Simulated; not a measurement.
# Ca3GeN: properties of a relaxed candidate

The task, for Ca3GeN: compute bands, density of states and charges, tighten the relaxation, test it by its phonons and get its elastic tensor.

Computed with an electronic-structure code (DFT PBE, scalar-relativistic, plane waves, PAW, unless a step's input says otherwise).

## (1) The starting structure

It takes space group Pm-3m (No. 221, cubic). The conventional cell has a = 4.817 Å, b = 4.817 Å, c = 4.817 Å, α = 90.00°, β = 90.00°, γ = 90.00°. Around Ca (site symmetry 4/mmm) lie 2 N at 2.41 Å. Ge (site symmetry m-3m) is surrounded by 12 Ca at 3.41 Å. N (site symmetry m-3m) is surrounded by 6 Ca at 2.41 Å.

Coordinates:

```
Ca Ge N
1.0
     4.81737    0.00000    0.00000
     0.00000    4.81737    0.00000
     0.00000    0.00000    4.81737
Ca Ge N
3 1 1
Direct
  0.00000 0.50000 0.50000
  0.50000 0.00000 0.50000
  0.50000 0.50000 0.00000
  0.00000 0.00000 0.00000
  0.50000 0.50000 0.50000
```

At a tolerance of 0.05 Å it has space group Pm-3m (No. 221); it has 22.36 Å³/atom, an uncorrected energy of -0.73 eV/atom over the elements.

## (2) Static run: bands, density of states and charges

File input.yaml:

```yaml
crystal:
  lattice:
    - [4.8173675334, 0.0, 0.0]
    - [0.0, 4.8173675334, 0.0]
    - [0.0, 0.0, 4.8173675334]
  atoms:
    - { symbol: Ca, position: [0.0, 0.5, 0.5] }
    - { symbol: Ca, position: [0.5, 0.0, 0.5] }
    - { symbol: Ca, position: [0.5, 0.5, 0.0] }
    - { symbol: Ge, position: [0.0, 0.0, 0.0] }
    - { symbol: "N", position: [0.5, 0.5, 0.5] }
basis:
  ecutwfc: 420
kpoints:
  mp_grid: { grid: [8, 8, 8] }
  band_path:
    path:
      - [[0.0, 0.0, 0.0], [0.0, 0.5, 0.0], [0.5, 0.5, 0.0], [0.0, 0.0, 0.0], [0.5, 0.5, 0.5], [0.0, 0.5, 0.0]]
      - [[0.5, 0.5, 0.5], [0.5, 0.5, 0.0]]
    npoints: 14
hamiltonian:
  xc: pbe
scf:
  occupations: { method: gaussian, width: 0.1 }
  n_extra_bands: 12
output:
  forces: true
  stress: true
  eigenvalues: true
  populations: true
  dos: { projected: true, de: 0.02, nscf_kmesh: { grid: [10, 10, 10] } }
  bader: true
  write_density: true
  write_potential: true
  elf: true
  volumetric_format: npy
```

The run is started by

```bash
dft run input.yaml --threads 1 --pin off --max-ram 2560MiB --backend cpu --events-out ev --progress --plain --runs-dir out
```

The log of the run (excerpt; [...] marks lines left out):

```text
Warning: RAYON_NUM_THREADS=1 ignored (pool sized by the plan → 1); use --threads N
scf.n_extra_bands = 12 over 25 filled bands (N_el = 49.0): the run solves 37 bands
[...]
Pseudopotentials: kind: paw
Pseudopotential: Ca, paw, valence charge 10, recommended cutoff 420 eV (normal), Ca.paw
Pseudopotential: Ge, paw, valence charge 14, recommended cutoff 420 eV (normal), Ge.paw
Pseudopotential: N, paw, valence charge 5, recommended cutoff 420 eV (normal), N.paw
Functional definition: PBE
[...]
Crystal: 5 atoms, lattice volume = 111.797 Å³
Basis set: ecut = 420 eV, 2109 PW (Γ), exchange–correlation on 72×72×72 points (8 copies of the dense FFT grid, shifted against one another)
Bands: 37, of which v1, the nominal top of the filled ones, is band 25 counted from 1 (24 counted from 0)
Symmetry: 48 space group operations
Space group: Pm-3m (ITA 221), of the structure as read, at distance tolerance 4.8e-5 Å
k-points: 35 of 512
[...]
SCF iter   1: F=—  HF=-10133.242958 eV  |F-HF|=—  |Δ(HF+E_count)|=         —  Δρ=2.15e-3  dr2=1.21e-2  ethr=1.77e-3  ⟨swp⟩=9.6  Hψ=7009  notcnv=0  defer=4
[...]
SCF iter   8: F=-10133.242881 eV  HF=-10133.242881 eV  |F-HF|=2.57e-8  |Δ(HF+E_count)|=   6.07e-8  Δρ=3.97e-6  dr2=3.10e-8  ethr=2.04e-10  ⟨swp⟩=11.9  Hψ=7546  notcnv=0
[...]
NSCF: frozen V_eff on 86 k-points
NSCF: frozen V_eff on 56 k-points
SCF converged after 8 iterations
Free energy (F): -10133.242881 eV
[...]
E sigma→0 (E₀):  -10133.232480 eV
Entropy (-TS):   -0.020803 eV (-4.161 meV/atom)
Fermi energy:    7.329625 eV
[...]
--- Forces (eV/Å), atoms counted from 1 ---
  atom   1  Ca     0.00000000    -0.00000000     0.00000000
  atom   2  Ca     0.00000000    -0.00000000     0.00000000
  atom   3  Ca     0.00000000     0.00000000    -0.00000000
  atom   4  Ge    -0.00000000     0.00000000    -0.00000000
  atom   5  N     -0.00000000    -0.00000000     0.00000000
[...]
--- Stress (GPa, compression-positive) ---
        0.002349       0.000000       0.000000
        0.000000       0.002349       0.000000
        0.000000      -0.000000       0.002349
  P = ⅓ Tr σ = 0.0023 GPa (0.023 kbar)
--- Band table (eV; the first three rows and the last of 35) ---
[...]
--- Löwdin populations: 5 sites ---
  site symbol       q [e]
     0     Ca      8.4858
     1     Ca      8.4858
     2     Ca      8.4858
     3     Ge     15.7493
     4      N      6.7495
  spilling = 0.021302 (of n_electrons = 49.000000)
--- Bader charges: 5 sites ---
  site symbol  charge [e]  shift [e]
     0     Ca      1.3061     0.0003
     1     Ca      1.3061     0.0003
     2     Ca      1.3061     0.0003
     3     Ge     -1.9838     0.0000
     4      N     -1.9346     0.0010
  estimated error of the sums over rays = 6.9e-4 e
```

Wall time 30 s (1 thread of AMD EPYC 9R45 (Zen 5), shared host); peak memory 0.52 GiB.

Per atom:

```csv
atom,Löwdin electrons,Bader charge (e),Bader volume (Å³)
Ca1,8.49,+1.31,15.0
Ca2,8.49,+1.31,15.0
Ca3,8.49,+1.31,15.0
Ge4,15.75,-1.98,47.4
N5,6.75,-1.93,19.4
```

The Löwdin counts miss 1.04 of the 49 electrons, which the atomic orbitals do not span, so they are no charges.

From bands.tsv, the levels nearest the Fermi level at the path's corners, in eV from the Fermi level:

| point | band 22 | band 23 | band 24 | band 25 | band 26 | band 27 | band 28 | band 29 |
| --- | --- | --- | --- | --- | --- | --- | --- | --- |
| Γ | -0.71 | 1.06 | 1.06 | 1.06 | 1.18 | 1.18 | 2.19 | 2.19 |
| X | -0.76 | -0.76 | 0.03 | 0.03 | 2.25 | 2.74 | 3.10 | 3.73 |
| M | -0.99 | -0.72 | -0.72 | -0.10 | 3.02 | 3.45 | 3.45 | 3.76 |
| Γ | -0.71 | 1.06 | 1.06 | 1.06 | 1.18 | 1.18 | 2.19 | 2.19 |
| R | -2.31 | -0.69 | -0.69 | -0.69 | 2.77 | 2.77 | 2.77 | 4.08 |
| X | -0.76 | -0.76 | 0.03 | 0.03 | 2.25 | 2.74 | 3.10 | 3.73 |
| R | -2.31 | -0.69 | -0.69 | -0.69 | 2.77 | 2.77 | 2.77 | 4.08 |
| M | -0.99 | -0.72 | -0.72 | -0.10 | 3.02 | 3.45 | 3.45 | 3.76 |

States per cell in windows of 1 eV, from dos.tsv and pdos.tsv (zero at the Fermi level):

```
from  to  total  Ca 4s  Ge 4s  Ge 4p  N 2p
  -7  -6   1.50   0.15   1.31   0.00  0.00
  -6  -5   0.00   0.00   0.00   0.00  0.00
  -5  -4   0.00   0.00   0.00   0.00  0.00
  -4  -3   0.00   0.00   0.00   0.00  0.00
  -3  -2   2.07   0.41   0.02   0.41  1.06
  -2  -1   3.09   0.39   0.04   0.57  1.79
  -1   0   5.87   0.17   0.02   2.96  1.99
   0   1   0.97   0.03   0.00   0.65  0.12
   1   2   0.27   0.11   0.00   0.02  0.00
   2   3   2.84   0.43   0.04   0.07  0.04
   3   4   7.06   1.00   0.09   0.19  0.17
   4   5   4.17   0.38   0.05   0.09  0.05
   5   6   5.53   0.29   0.01   0.10  0.07
```

A further 36 or so states lie below the table's range.

Density in a lattice plane of the grid's cell (edges 4.82 and 4.82 Å, at 0.500 of the third edge), which holds Ca and N.

Ten even steps from '0' (0.05 e/Å³) to '9' (6.73 e/Å³):
```
000000001358885310000000
000000000135553100000000
000000000012221000000000
000000000000000000000000
000000000000000000000000
000000000000000000000000
221000000001110000000012
553100000122322100000135
885310000134443100001358
996310001235553210001369
885310000134443100001358
553100000122322100000135
221000000001110000000012
000000000000000000000000
000000000000000000000000
000000000000000000000000
000000000012221000000000
000000000135553100000000
000000001358885310000000
000000001369996310000000
```
Columns run along the first of these edges and rows up along the second, over one cell in 24 and 20 even steps from the bottom left corner. Atoms in the plane (fractional): Ca at (0.00, 0.50), Ca at (0.50, 0.00), N at (0.50, 0.50).

ELF in the same plane.

Values, 12 rows by 12 columns:
```
0.29 0.25 0.09 0.06 0.58 0.84 0.85 0.84 0.58 0.06 0.09 0.25
0.09 0.09 0.07 0.03 0.13 0.49 0.64 0.49 0.13 0.03 0.07 0.09
0.11 0.06 0.03 0.10 0.17 0.17 0.17 0.17 0.17 0.10 0.03 0.06
0.74 0.58 0.13 0.17 0.62 0.74 0.76 0.74 0.62 0.17 0.13 0.58
0.84 0.84 0.49 0.17 0.74 0.79 0.65 0.79 0.74 0.17 0.49 0.84
0.76 0.85 0.64 0.17 0.76 0.65 0.15 0.65 0.76 0.17 0.64 0.85
0.84 0.84 0.49 0.17 0.74 0.79 0.65 0.79 0.74 0.17 0.49 0.84
0.74 0.58 0.13 0.17 0.62 0.74 0.76 0.74 0.62 0.17 0.13 0.58
0.11 0.06 0.03 0.10 0.17 0.17 0.17 0.17 0.17 0.10 0.03 0.06
0.09 0.09 0.07 0.03 0.13 0.49 0.64 0.49 0.13 0.03 0.07 0.09
0.29 0.25 0.09 0.06 0.58 0.84 0.85 0.84 0.58 0.06 0.09 0.25
0.35 0.29 0.09 0.11 0.74 0.84 0.76 0.84 0.74 0.11 0.09 0.29
```
Columns run along the first of these edges and rows up along the second, over one cell in 12 and 12 even steps from the bottom left corner. Atoms in the plane (fractional): Ca at (0.00, 0.50), Ca at (0.50, 0.00), N at (0.50, 0.50).

Both are smooth fields of the valence electrons: close to the nuclei they are not physical.

The highest ELF values outside the cores: 0.83 in the shell around N, 0.7 Å from N; 0.68 beside Ge, off the lines to its neighbours, 1.4 Å from Ge.

## (3) Variant: symmetry.detect false, mixing.algorithm broyden, mixing.beta 0.1, mixing.ndim 16, accuracy medium, ecutwfc left out

File input.yaml:

```yaml
crystal:
  lattice:
    - [4.8173675334, 0.0, 0.0]
    - [0.0, 4.8173675334, 0.0]
    - [0.0, 0.0, 4.8173675334]
  atoms:
    - { symbol: Ca, position: [0.0, 0.5, 0.5] }
    - { symbol: Ca, position: [0.5, 0.0, 0.5] }
    - { symbol: Ca, position: [0.5, 0.5, 0.0] }
    - { symbol: Ge, position: [0.0, 0.0, 0.0] }
    - { symbol: "N", position: [0.5, 0.5, 0.5] }
  symmetry: { detect: false }
kpoints:
  mp_grid: { grid: [8, 8, 8] }
hamiltonian:
  xc: pbe
scf:
  occupations: { method: gaussian, width: 0.1 }
  mixing: { algorithm: broyden, beta: 0.1, ndim: 16 }
output:
  forces: true
  eigenvalues: true
  stress: true
accuracy: medium
```

The run is started by

```bash
dft run input.yaml --threads 1 --pin off --max-ram 2560MiB --backend cpu --events-out ev --progress --plain --runs-dir out
```

The log of the run (excerpt; [...] marks lines left out):

```text
Warning: RAYON_NUM_THREADS=1 ignored (pool sized by the plan → 1); use --threads N
[...]
Pseudopotentials: kind: paw
Pseudopotential: Ca, paw, valence charge 10, recommended cutoff 420 eV (normal), Ca.paw
Pseudopotential: Ge, paw, valence charge 14, recommended cutoff 420 eV (normal), Ge.paw
Pseudopotential: N, paw, valence charge 5, recommended cutoff 420 eV (normal), N.paw
Functional definition: PBE
[...]
Crystal: 5 atoms, lattice volume = 111.797 Å³
Basis set: ecut = 420 eV, 2109 PW (Γ), exchange–correlation on 72×72×72 points (8 copies of the dense FFT grid, shifted against one another)
Bands: 30, of which v1, the nominal top of the filled ones, is band 25 counted from 1 (24 counted from 0)
Symmetry: 1 space group operations
k-points: 260 of 512 (time reversal used)
[...]
SCF converged after 14 iterations
Stability not checked: this state was not tested for a lower state beside it, because the mixer in use, unlike msr1, does not test its closes by its own steps (another_mixer; see scf.mixing.algorithm and scf.lower_state_search)
Free energy (F): -10133.242881 eV
[...]
E sigma→0 (E₀):  -10133.232480 eV
Entropy (-TS):   -0.020802 eV (-4.160 meV/atom)
Fermi energy:    7.329577 eV
[...]
--- Forces (eV/Å), atoms counted from 1 ---
  atom   1  Ca    -0.00000052    -0.00000019    -0.00000013
  atom   2  Ca     0.00000084    -0.00000027    -0.00000029
  atom   3  Ca     0.00000095    -0.00000002     0.00000033
  atom   4  Ge     0.00000022    -0.00000001     0.00000015
  atom   5  N     -0.00000028     0.00000006    -0.00000016
[...]
--- Stress (GPa, compression-positive) ---
        0.002306      -0.000000       0.000000
       -0.000000       0.002308      -0.000000
        0.000000      -0.000000       0.002307
  P = ⅓ Tr σ = 0.0023 GPa (0.023 kbar)
--- Band table (eV; the first three rows and the last of 260) ---
[...]
```

Run time: 43 s. Hardware: 1 thread of AMD EPYC 9R45 (Zen 5), shared host; peak memory 0.86 GiB.

| run | ending | energy change | pressure (GPa) | gap (eV) | force (eV/Å) | cycles | time |
| --- | --- | --- | --- | --- | --- | --- | --- |
| step 2 | converged | 0 | 0.0 | 0.00 | 0.00 | 8 | 30 s |
| variant | converged | 0.0 meV/atom | 0.0 | 0.00 | 0.00 | 14 | 43 s |

The changed input (use of symmetry, mixing and accuracy level) leaves the energy the same to the digits printed.

## (4) A stricter relaxation, on the response runs' mesh and smearing

File input.yaml:

```yaml
crystal:
  lattice:
    - [4.8173675334, 0.0, 0.0]
    - [0.0, 4.8173675334, 0.0]
    - [0.0, 0.0, 4.8173675334]
  atoms:
    - { symbol: Ca, position: [0.0, 0.5, 0.5] }
    - { symbol: Ca, position: [0.5, 0.0, 0.5] }
    - { symbol: Ca, position: [0.5, 0.5, 0.0] }
    - { symbol: Ge, position: [0.0, 0.0, 0.0] }
    - { symbol: "N", position: [0.5, 0.5, 0.5] }
basis:
  ecutwfc: 420
kpoints:
  mp_grid: { grid: [8, 8, 8] }
hamiltonian:
  xc: pbe
scf:
  occupations: { method: fermi_dirac, width: 0.15 }
output:
  forces: true
  stress: true
  eigenvalues: true
relax:
  adjacent_minimum: "off"
  f_tol: 0.001
  max_steps: 60
  cell: { stress_tol: 0.01 }
```

The run is started by

```bash
dft run input.yaml --threads 1 --pin off --max-ram 2560MiB --backend cpu --events-out ev --progress --plain --runs-dir out
```

The log of the run (excerpt; [...] marks lines left out):

```text
Warning: RAYON_NUM_THREADS=1 ignored (pool sized by the plan → 1); use --threads N
band count auto-derived: 31 (N_el = 49.0; filled up to band 25; 30 by the electrons, moments and atoms)
[...]
Pseudopotentials: kind: paw
Pseudopotential: Ca, paw, valence charge 10, recommended cutoff 420 eV (normal), Ca.paw
Pseudopotential: Ge, paw, valence charge 14, recommended cutoff 420 eV (normal), Ge.paw
Pseudopotential: N, paw, valence charge 5, recommended cutoff 420 eV (normal), N.paw
Functional definition: PBE
[...]
Crystal: 5 atoms, lattice volume = 111.797 Å³
Basis set: ecut = 420 eV, 2109 PW (Γ), exchange–correlation on 72×72×72 points (8 copies of the dense FFT grid, shifted against one another)
Bands: 31, of which v1, the nominal top of the filled ones, is band 25 counted from 1 (24 counted from 0)
Symmetry: 48 space group operations
[...]
       -0.000000       0.000000       0.001262
  P = ⅓ Tr σ = 0.0013 GPa (0.013 kbar)
--- Band table (eV; the first three rows and the last of 35) ---
[...]
--- Relaxed structure (3 steps of the walk, 3 accepted, 1 SCFs on fresh bases) ---
  F+E_penalty+E_count = -10133.36255515 eV   max|allowed force component| = 3.003e-29 eV/Å   (the final SCF, on the basis selected at the relaxed cell)
  cell:  # Å, volume = 111.9694 Å³
    - [4.819845230404156, -1.845682863371101e-34, -8.425943506694157e-35]
    - [-2.006177025403371e-34, 4.819845230404156, 0.0]
    - [-8.425943506694157e-35, 0.0, 4.819845230404156]
  atoms:
    - { symbol: Ca, position: [-4.88023529171529e-38, 0.49999999999999994, 0.49999999999999994] }
    - { symbol: Ca, position: [0.49999999999999994, -1.4966054833750313e-38, 0.49999999999999994] }
    - { symbol: Ca, position: [0.49999999999999994, 0.49999999999999994, 5.2055843004763006e-39] }
    - { symbol: Ge, position: [1.854489407648188e-37, 4.55488625704501e-39, -7.808376460560337e-39] }
    - { symbol: N, position: [0.49999999999999994, 0.49999999999999994, 0.49999999999999994] }
```

Run time: 12 s. Hardware: 1 thread of AMD EPYC 9R45 (Zen 5), shared host; peak memory 0.47 GiB.

Relaxation path:

```
step  energy from step 1 (eV/cell)  largest force component (eV/Å)  pressure (GPa)  volume (Å³)
   1                        0.0000                          0.0000            0.09       111.80
   2                        0.0001                          0.0000           -0.03       112.02
   3                        0.0000                          0.0000            0.00       111.97
   4                       -0.0001                          0.0000            0.00       111.97
```

Step 1 is the start. Step 4 repeats the geometry before it on a plane-wave basis chosen anew for that cell, so its energy need not be comparable with the rows above.

|  | before | after | change |
| --- | --- | --- | --- |
| a (Å) | 4.817 | 4.820 | +0.1 % |
| b (Å) | 4.817 | 4.820 | +0.1 % |
| c (Å) | 4.817 | 4.820 | +0.1 % |
| volume (Å³/atom) | 22.36 | 22.39 | +0.2 % |
| shortest distance (Å) | 2.409 | 2.410 | +0.1 % |
| space group (0.01 Å) | Pm-3m | Pm-3m | same |

The run keeps the 48 symmetry operations of the start, so it could not have lowered the symmetry.

## (5) Changed: starting moments, spin_polarized true

File input.yaml:

```yaml
crystal:
  lattice:
    - [4.8198452304, 0.0, 0.0]
    - [0.0, 4.8198452304, 0.0]
    - [0.0, 0.0, 4.8198452304]
  atoms:
    - { symbol: Ca, position: [0.0, 0.5, 0.5], spin: 0.2 }
    - { symbol: Ca, position: [0.5, 0.0, 0.5], spin: 0.2 }
    - { symbol: Ca, position: [0.5, 0.5, 0.0], spin: 0.2 }
    - { symbol: Ge, position: [0.0, 0.0, 0.0], spin: 0.2 }
    - { symbol: "N", position: [0.5, 0.5, 0.5], spin: 0.2 }
basis:
  ecutwfc: 420
kpoints:
  mp_grid: { grid: [8, 8, 8] }
hamiltonian:
  xc: pbe
scf:
  occupations: { method: fermi_dirac, width: 0.15 }
output:
  forces: true
  eigenvalues: true
  stress: true
magnetization:
  spin_polarized: true
```

The run is started by

```bash
dft run input.yaml --threads 1 --pin off --max-ram 2560MiB --backend cpu --events-out ev --progress --plain --runs-dir out
```

The log of the run (excerpt; [...] marks lines left out):

```text
Warning: RAYON_NUM_THREADS=1 ignored (pool sized by the plan → 1); use --threads N
band count auto-derived: 31 (N_el = 49.0; filled up to band 25; 30 by the electrons, moments and atoms)
[...]
Pseudopotentials: kind: paw
Pseudopotential: Ca, paw, valence charge 10, recommended cutoff 420 eV (normal), Ca.paw
Pseudopotential: Ge, paw, valence charge 14, recommended cutoff 420 eV (normal), Ge.paw
Pseudopotential: N, paw, valence charge 5, recommended cutoff 420 eV (normal), N.paw
Functional definition: PBE
[...]
Crystal: 5 atoms, lattice volume = 111.969 Å³
Basis set: ecut = 420 eV, 2109 PW (Γ), exchange–correlation on 72×72×72 points (8 copies of the dense FFT grid, shifted against one another)
Bands: 31, of which v1, the nominal top of the filled ones, is band 25 counted from 1 (24 counted from 0)
Symmetry: 48 space group operations
Space group: Pm-3m (ITA 221), of the structure as read, at distance tolerance 4.8e-5 Å
Magnetic group: BNS 221.92 (UNI 1594), of the structure as read, at distance tolerance 4.8e-5 Å
k-points: 35 of 512
[...]
WARN: the starting moments were not kept: the SCF closed with an absolute magnetisation of 3.3e-5 μB, where they sum to 1 μB in size (5 sites). That is at most 0.1 of that sum. Measured as dr2_m measures the in/out step, that magnetisation stands 6.5e-11 eV from none, at or under the [...]
Magnetization: 0.0000 μB (24.5000 up, 24.5000 down)
Absolute magnetization: 0.0000 μB (∫|ρ↑−ρ↓|, with the PAW one-centre terms)
Spin contamination: 0.0000 ħ² per cell (⟨S²⟩ above its minimum at these occupations)
Per-site moments (μB) at R_I (Å): [(4.123159146604338e-7, 0.9940930787700002), (4.123159145895951e-7, 0.9940930787700002), (4.123159146773402e-7, 0.9940930787700002), (1.6039441930864682e-5, 1.4058599142577597), (3.6023299362785573e-6, 0.9940930787700002)]
Free energy (F): -10133.362555 eV
[...]
E sigma→0 (E₀):  -10133.249632 eV
Entropy (-TS):   -0.225846 eV (-45.169 meV/atom)
Fermi energy:    7.385056 eV
[...]
--- Forces (eV/Å), atoms counted from 1 ---
  atom   1  Ca     0.00000000     0.00000000    -0.00000000
  atom   2  Ca     0.00000000    -0.00000000     0.00000000
  atom   3  Ca     0.00000000     0.00000000    -0.00000000
  atom   4  Ge    -0.00000000    -0.00000000    -0.00000000
  atom   5  N      0.00000000    -0.00000000    -0.00000000
[...]
--- Stress (GPa, compression-positive) ---
        0.001276       0.000000       0.000000
       -0.000000       0.001276      -0.000000
        0.000000       0.000000       0.001276
  P = ⅓ Tr σ = 0.0013 GPa (0.013 kbar)
--- Band table (eV; the first three rows and the last of 70) ---
[...]
```

Wall time 9.1 s (1 thread of AMD EPYC 9R45 (Zen 5), shared host); peak memory 0.53 GiB.

| run | ending | energy change | pressure (GPa) | gap (eV) | force (eV/Å) | cycles | time |
| --- | --- | --- | --- | --- | --- | --- | --- |
| step 4 | converged | 0 | 0.0 | 0.00 | 0.00 | 26 | 12 s |
| variant | converged | 0.0 meV/atom | 0.0 | 0.00 | 0.00 | 16 | 9.1 s |

With the changed spin polarisation the energy stays within 0.5 meV/atom: no moment survives, so both runs end on the same non-magnetic state.

(Continued in part 2 of 2.)
